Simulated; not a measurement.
# Be₂− (doublet): wave-function methods side by side at distance Be1–Be2 = 4.859 Å, aug-cc-pVDZ, part 2 of 2

Gaussian basis; aug-cc-pVDZ, core rule «outside noble gas», up to 2 orbitals frozen. The steps go on from the part before.

### Step 11. CASSCF and MRCISD+Q, 5 electrons in 8 orbitals

Input file in.yaml:

```yaml
crystal:
  periodic: [false, false, false]
  atoms:
    - {symbol: Be, position_ang: [0.000000, 0.000000, 0.000000]}
    - {symbol: Be, position_ang: [0.000000, 0.000000, 4.859000]}
basis:
  gaussian: {orbitals: aug-cc-pVDZ}
total_charge: -1
magnetization: {spin_polarized: false, initial_magnetization: 1}
correlation: {method: fic_mrcisd_q, electrons: outside_noble_gas, active_space: {window: {electrons: 5, orbitals: 8}, shells: [{species: Be, l: s, shell: 2}, {species: Be, l: p, shell: 2}]}}
```

Launch:

```console
> dft run in.yaml --threads 1 --pin off --events-out ev --progress --plain --max-ram 2393MiB
```

Output, shortened:

```text
Functional definition: HF
  name "HF"
  cite "Fock, Z. Phys. 61, 126 (1930) doi:10.1007/BF01340294"
  parent pbe
[...]
768 factors; integrals over basis functions are off by at most 1.2e-7 eV
[...]
mean field -792.65239716 eV, -29.1294383164 hartree, gradient 1.3e-6 eV, S^2 0.750000; 24 other end points of the search recorded, 0 dependent functions left out
reference -792.65239716 eV, -29.1294383164 hartree; 5, 4 occupied and 41, 42 virtual orbitals, 768 factors
state -794.44762215 eV, -29.1954116179 hartree
contracted CI cycle   1: correlation 0.00000000 eV, 0.0000000000 hartree, residual 3.75e0 eV
contracted CI cycle   2: correlation -0.62801555 eV, -0.0230791457 hartree, residual 1.69e0 eV
contracted CI cycle   3: correlation -0.75905338 eV, -0.0278946973 hartree, residual 7.08e-1 eV
contracted CI cycle   4: correlation -0.78154454 eV, -0.0287212321 hartree, residual 3.31e-1 eV
contracted CI cycle   5: correlation -0.78695376 eV, -0.0289200173 hartree, residual 1.66e-1 eV
contracted CI cycle   6: correlation -0.78861693 eV, -0.0289811377 hartree, residual 9.43e-2 eV
contracted CI cycle   7: correlation -0.78903159 eV, -0.0289963761 hartree, residual 3.94e-2 eV
contracted CI cycle   8: correlation -0.78908918 eV, -0.0289984926 hartree, residual 1.34e-2 eV
contracted CI cycle   9: correlation -0.78909623 eV, -0.0289987517 hartree, residual 4.60e-3 eV
contracted CI cycle  10: correlation -0.78909706 eV, -0.0289987820 hartree, residual 1.62e-3 eV
contracted CI cycle  11: correlation -0.78909716 eV, -0.0289987858 hartree, residual 5.78e-4 eV
contracted CI cycle  12: correlation -0.78909717 eV, -0.0289987863 hartree, residual 2.33e-4 eV
state -794.44762215 eV, -29.1954116179 hartree; corrected -795.30024856 eV, -29.2267450608 hartree
Total energy: -795.30024856 eV, -29.2267450608 hartree
Checks for a lower state left out: starts, orbital_swaps
```

It took 2.6 s on 1 thread of Arm Neoverse V2, shared host.

From the report: 196 determinants; active occupations 1.84, 1.83, 1.00, 0.08, 0.08, 0.08, 0.07, 0.01.

### Step 12. CASSCF and MRCISD+Q(relaxed), 5 electrons in 8 orbitals

Input file in.yaml:

```yaml
crystal:
  periodic: [false, false, false]
  atoms:
    - {symbol: Be, position_ang: [0.000000, 0.000000, 0.000000]}
    - {symbol: Be, position_ang: [0.000000, 0.000000, 4.859000]}
basis:
  gaussian: {orbitals: aug-cc-pVDZ}
total_charge: -1
magnetization: {spin_polarized: false, initial_magnetization: 1}
correlation: {method: fic_mrcisd_q_relaxed, electrons: outside_noble_gas, active_space: {window: {electrons: 5, orbitals: 8}, shells: [{species: Be, l: s, shell: 2}, {species: Be, l: p, shell: 2}]}}
```

Launched as before.

Output, shortened:

```text
Functional definition: HF
  name "HF"
  cite "Fock, Z. Phys. 61, 126 (1930) doi:10.1007/BF01340294"
  parent pbe
[...]
768 factors; integrals over basis functions are off by at most 1.2e-7 eV
[...]
mean field -792.65239716 eV, -29.1294383164 hartree, gradient 1.3e-6 eV, S^2 0.750000; 24 other end points of the search recorded, 0 dependent functions left out
reference -792.65239716 eV, -29.1294383164 hartree; 5, 4 occupied and 41, 42 virtual orbitals, 768 factors
state -794.44762215 eV, -29.1954116179 hartree
contracted CI cycle   1: correlation 0.00000000 eV, 0.0000000000 hartree, residual 3.75e0 eV
contracted CI cycle   2: correlation -0.62801555 eV, -0.0230791457 hartree, residual 1.85e0 eV
contracted CI cycle   3: correlation -0.77627922 eV, -0.0285277352 hartree, residual 9.29e-1 eV
contracted CI cycle   4: correlation -0.81557333 eV, -0.0299717670 hartree, residual 4.48e-1 eV
[...]
contracted CI cycle   7: correlation -0.82931495 eV, -0.0304767621 hartree, residual 1.29e-1 eV
contracted CI cycle   8: correlation -0.82994593 eV, -0.0304999504 hartree, residual 6.89e-2 eV
contracted CI cycle   9: correlation -0.83014996 eV, -0.0305074484 hartree, residual 4.13e-2 eV
contracted CI cycle  10: correlation -0.83020072 eV, -0.0305093137 hartree, residual 1.88e-2 eV
contracted CI cycle  11: correlation -0.83021258 eV, -0.0305097496 hartree, residual 9.24e-3 eV
contracted CI cycle  12: correlation -0.83021513 eV, -0.0305098432 hartree, residual 4.59e-3 eV
contracted CI cycle  13: correlation -0.83021581 eV, -0.0305098683 hartree, residual 2.06e-3 eV
contracted CI cycle  14: correlation -0.83021596 eV, -0.0305098739 hartree, residual 9.97e-4 eV
contracted CI cycle  15: correlation -0.83021599 eV, -0.0305098750 hartree, residual 5.00e-4 eV
state -794.44762215 eV, -29.1954116179 hartree; corrected -795.35046289 eV, -29.2285904031 hartree
Total energy: -795.35046289 eV, -29.2285904031 hartree
Checks for a lower state left out: starts, orbital_swaps
```

It took 3.1 s on 1 thread of Arm Neoverse V2, shared host.

From the report: 196 determinants; active occupations 1.84, 1.83, 1.00, 0.08, 0.08, 0.08, 0.07, 0.01.

### Step 13. CASSCF and NEVPT2, 5 electrons in 8 orbitals

Input file in.yaml:

```yaml
crystal:
  periodic: [false, false, false]
  atoms:
    - {symbol: Be, position_ang: [0.000000, 0.000000, 0.000000]}
    - {symbol: Be, position_ang: [0.000000, 0.000000, 4.859000]}
basis:
  gaussian: {orbitals: aug-cc-pVDZ}
total_charge: -1
magnetization: {spin_polarized: false, initial_magnetization: 1}
correlation: {method: sc_nevpt2, electrons: outside_noble_gas, active_space: {window: {electrons: 5, orbitals: 8}, shells: [{species: Be, l: s, shell: 2}, {species: Be, l: p, shell: 2}]}}
```

The command is unchanged.

Output, shortened:

```text
Functional definition: HF
  name "HF"
  cite "Fock, Z. Phys. 61, 126 (1930) doi:10.1007/BF01340294"
  parent pbe
[...]
768 factors; integrals over basis functions are off by at most 1.2e-7 eV
[...]
mean field -792.65239716 eV, -29.1294383164 hartree, gradient 1.3e-6 eV, S^2 0.750000; 24 other end points of the search recorded, 0 dependent functions left out
reference -792.65239716 eV, -29.1294383164 hartree; 5, 4 occupied and 41, 42 virtual orbitals, 768 factors
state -794.44762215 eV, -29.1954116179 hartree
state -794.44762215 eV, -29.1954116179 hartree; corrected -794.96457297 eV, -29.2144092103 hartree
Total energy: -794.96457297 eV, -29.2144092103 hartree
Checks for a lower state left out: starts, orbital_swaps
```

It took 1.5 s on 1 thread of Arm Neoverse V2, shared host.

From the report: 196 determinants; active occupations 1.84, 1.83, 1.00, 0.08, 0.08, 0.08, 0.07, 0.01.

### Step 14. Full CI

Input file in.yaml:

```yaml
crystal:
  periodic: [false, false, false]
  atoms:
    - {symbol: Be, position_ang: [0.000000, 0.000000, 0.000000]}
    - {symbol: Be, position_ang: [0.000000, 0.000000, 4.859000]}
basis:
  gaussian: {orbitals: aug-cc-pVDZ}
total_charge: -1
magnetization: {spin_polarized: false, initial_magnetization: 1}
correlation: {method: fci, electrons: outside_noble_gas}
```

Same command.

Output, shortened:

```text
Functional definition: HF
  name "HF"
  cite "Fock, Z. Phys. 61, 126 (1930) doi:10.1007/BF01340294"
  parent pbe
[...]
768 factors; integrals over basis functions are off by at most 1.2e-7 eV
[...]
mean field -792.65239716 eV, -29.1294383164 hartree, gradient 5.8e-8 eV, S^2 0.750000; 23 other end points of the search recorded, 0 dependent functions left out
[...]
determinant -792.65239716 eV, -29.1294383164 hartree, with singles and doubles -795.27449901 eV, -29.2257987821 hartree
determinant -792.53255580 eV, -29.1250342277 hartree, with singles and doubles -795.23694996 eV, -29.2244188800 hartree
determinant -792.49914452 eV, -29.1238063859 hartree, with singles and doubles -795.02962713 eV, -29.2167999066 hartree
determinant -792.27483705 eV, -29.1155632386 hartree, with singles and doubles -794.86170566 eV, -29.2106289065 hartree
[...]
determinant -792.49914452 eV, -29.1238063859 hartree, with singles and doubles -795.01638962 eV, -29.2163134370 hartree
determinant -792.65239716 eV, -29.1294383164 hartree, with singles and doubles -795.24437543 eV, -29.2246917611 hartree
determinant -792.53255580 eV, -29.1250342277 hartree, with singles and doubles -795.20668500 eV, -29.2233066634 hartree
determinant -792.49914452 eV, -29.1238063859 hartree, with singles and doubles -795.00676282 eV, -29.2159596587 hartree
determinant -792.27483705 eV, -29.1155632386 hartree, with singles and doubles -794.85998710 eV, -29.2105657503 hartree
2 core orbitals not correlated: weight in the atoms' cores, before any rotation towards them, 1.000 or more for the frozen orbitals, at most 0.000 for the correlated occupied ones
reference -792.65239716 eV, -29.1294383164 hartree; 3, 2 occupied and 41, 42 virtual orbitals, 768 factors
state -795.31520107 eV, -29.2272945555 hartree
Total energy: -795.31520107 eV, -29.2272945555 hartree
```

Wall time 70 s (1 thread of Arm Neoverse V2, shared host); peak memory 0.37 GiB.

From the report: 1,565,970 determinants, symmetry B3u.

### Step 15. Natural occupations

Natural occupations of the FCI state about the gap (report; correlated orbitals 1 to 10): 1.820, 1.805, 0.968, 0.068, 0.068, 0.062, 0.061, 0.056, 0.040, 0.016. The count of effectively unpaired electrons, Σ n²(2 − n)², is 1.31; a single determinant of this spin has 1.

### Step 16. The ladder

The yardstick is full CI for this spin, exact in this basis with these frozen cores. Rows without a time come out of other runs: HF, MP2 and CCSD of CCSD(T), CCSDT of CCSDT(Q), CASSCF and MRCISD of the multireference runs. The times of RCCSD(T), UCCSD(T) include forces.

Differences are taken before rounding.

| method | energy from the lowest RHF (kJ/mol) | from FCI (kJ/mol) | time |
| --- | --- | --- | --- |
| RHF | 0.0 | +256.9 |  |
| UHF | -2.6 | +254.4 | 1.1 s |
| RMP2 | -152.4 | +104.6 |  |
| UMP2 | -138.9 | +118.0 |  |
| CISD | -229.5 | +27.4 | 1.8 s |
| RCCSD | -250.1 | +6.8 |  |
| UCCSD | -250.0 | +6.9 |  |
| RCCSD(T) | -254.4 | +2.5 | 7 s |
| UCCSD(T) | -254.4 | +2.5 | 17 s |
| BCCD(T) | -254.4 | +2.6 | 6 s |
| RCCSDT | -256.7 | +0.2 |  |
| UCCSDT | -256.7 | +0.2 |  |
| RCCSDT(Q) | -256.9 | +0.1 | 19 s |
| UCCSDT(Q) | -256.8 | +0.1 | 33 s |
| CASSCF pair | -45.7 | +211.2 |  |
| NEVPT2 pair | -156.6 | +100.4 | 3.7 s |
| MRCISD pair | -234.7 | +22.2 |  |
| MRCISD+Q pair | -264.4 | -7.5 | 3.9 s |
| CASSCF valence | -173.2 | +83.7 |  |
| NEVPT2 valence | -223.1 | +33.8 | 1.5 s |
| MRCISD valence | -249.3 | +7.6 |  |
| MRCISD+Q valence | -255.5 | +1.4 | 2.6 s |
| MRCISD+Q(relaxed) valence | -260.3 | -3.4 | 3.1 s |
| FCI | -256.9 | 0 | 70 s |

Among the levels timed on like hardware and quicker than the yardstick, those that no quicker one beats, quickest first: UHF (1.1 s, +254.4 kJ/mol); NEVPT2 valence (1.5 s, +33.8 kJ/mol); CISD (1.8 s, +27.4 kJ/mol); MRCISD+Q valence (2.6 s, +1.4 kJ/mol); RCCSDT(Q) (19 s, +0.1 kJ/mol).

### Step 17. Outcome

The summary covers parts 1 to 2.

```
                         quantity                                                                                                           value
         FCI below the RHF energy                                                                                                      -2.6628 eV
                    RMP2 from FCI                                                                                                   +104.6 kJ/mol
                    UMP2 from FCI                                                                                                   +118.0 kJ/mol
                   RCCSD from FCI                                                                                                     +6.8 kJ/mol
                RCCSD(T) from FCI                                                                                                     +2.5 kJ/mol
                UCCSD(T) from FCI                                                                                                     +2.5 kJ/mol
               RCCSDT(Q) from FCI                                                                                                     +0.1 kJ/mol
               UCCSDT(Q) from FCI                                                                                                     +0.1 kJ/mol
             NEVPT2 pair from FCI                                                                                                   +100.4 kJ/mol
           MRCISD+Q pair from FCI                                                                                                     -7.5 kJ/mol
          NEVPT2 valence from FCI                                                                                                    +33.8 kJ/mol
levels within 1 kcal/mol (43 meV)  RCCSD(T), UCCSD(T), BCCD(T), RCCSDT, UCCSDT, RCCSDT(Q), UCCSDT(Q), MRCISD+Q valence, MRCISD+Q(relaxed) valence
                    T1 diagnostic                                                                                                           0.051
   effectively unpaired electrons                                                                                                            1.31
```

What this shows: RCCSD(T) misses by +2.5 kJ/mol, 1.0 % of the correlation energy. MRCISD+Q pair, MRCISD+Q(relaxed) valence fall below full CI: the +Q correction isn't variational, and the cores differ from full CI's. The occupations show some static correlation. Of the multireference levels listed MRCISD+Q valence comes nearest in total energy (+1.4 kJ/mol), which doesn't show that its space is the better one. These misses are within one basis, not against nature; the frozen cores of restricted and unrestricted runs differ, which can shift their rows. The highest orbital lies above zero: the basis alone holds the extra electron.

For cost: RCCSDT(Q) gets within 0.1 kJ/mol in 19 s, where FCI took 70 s; the quickest level in the cost chart, UHF, takes 1.1 s and misses by 254.4 kJ/mol.
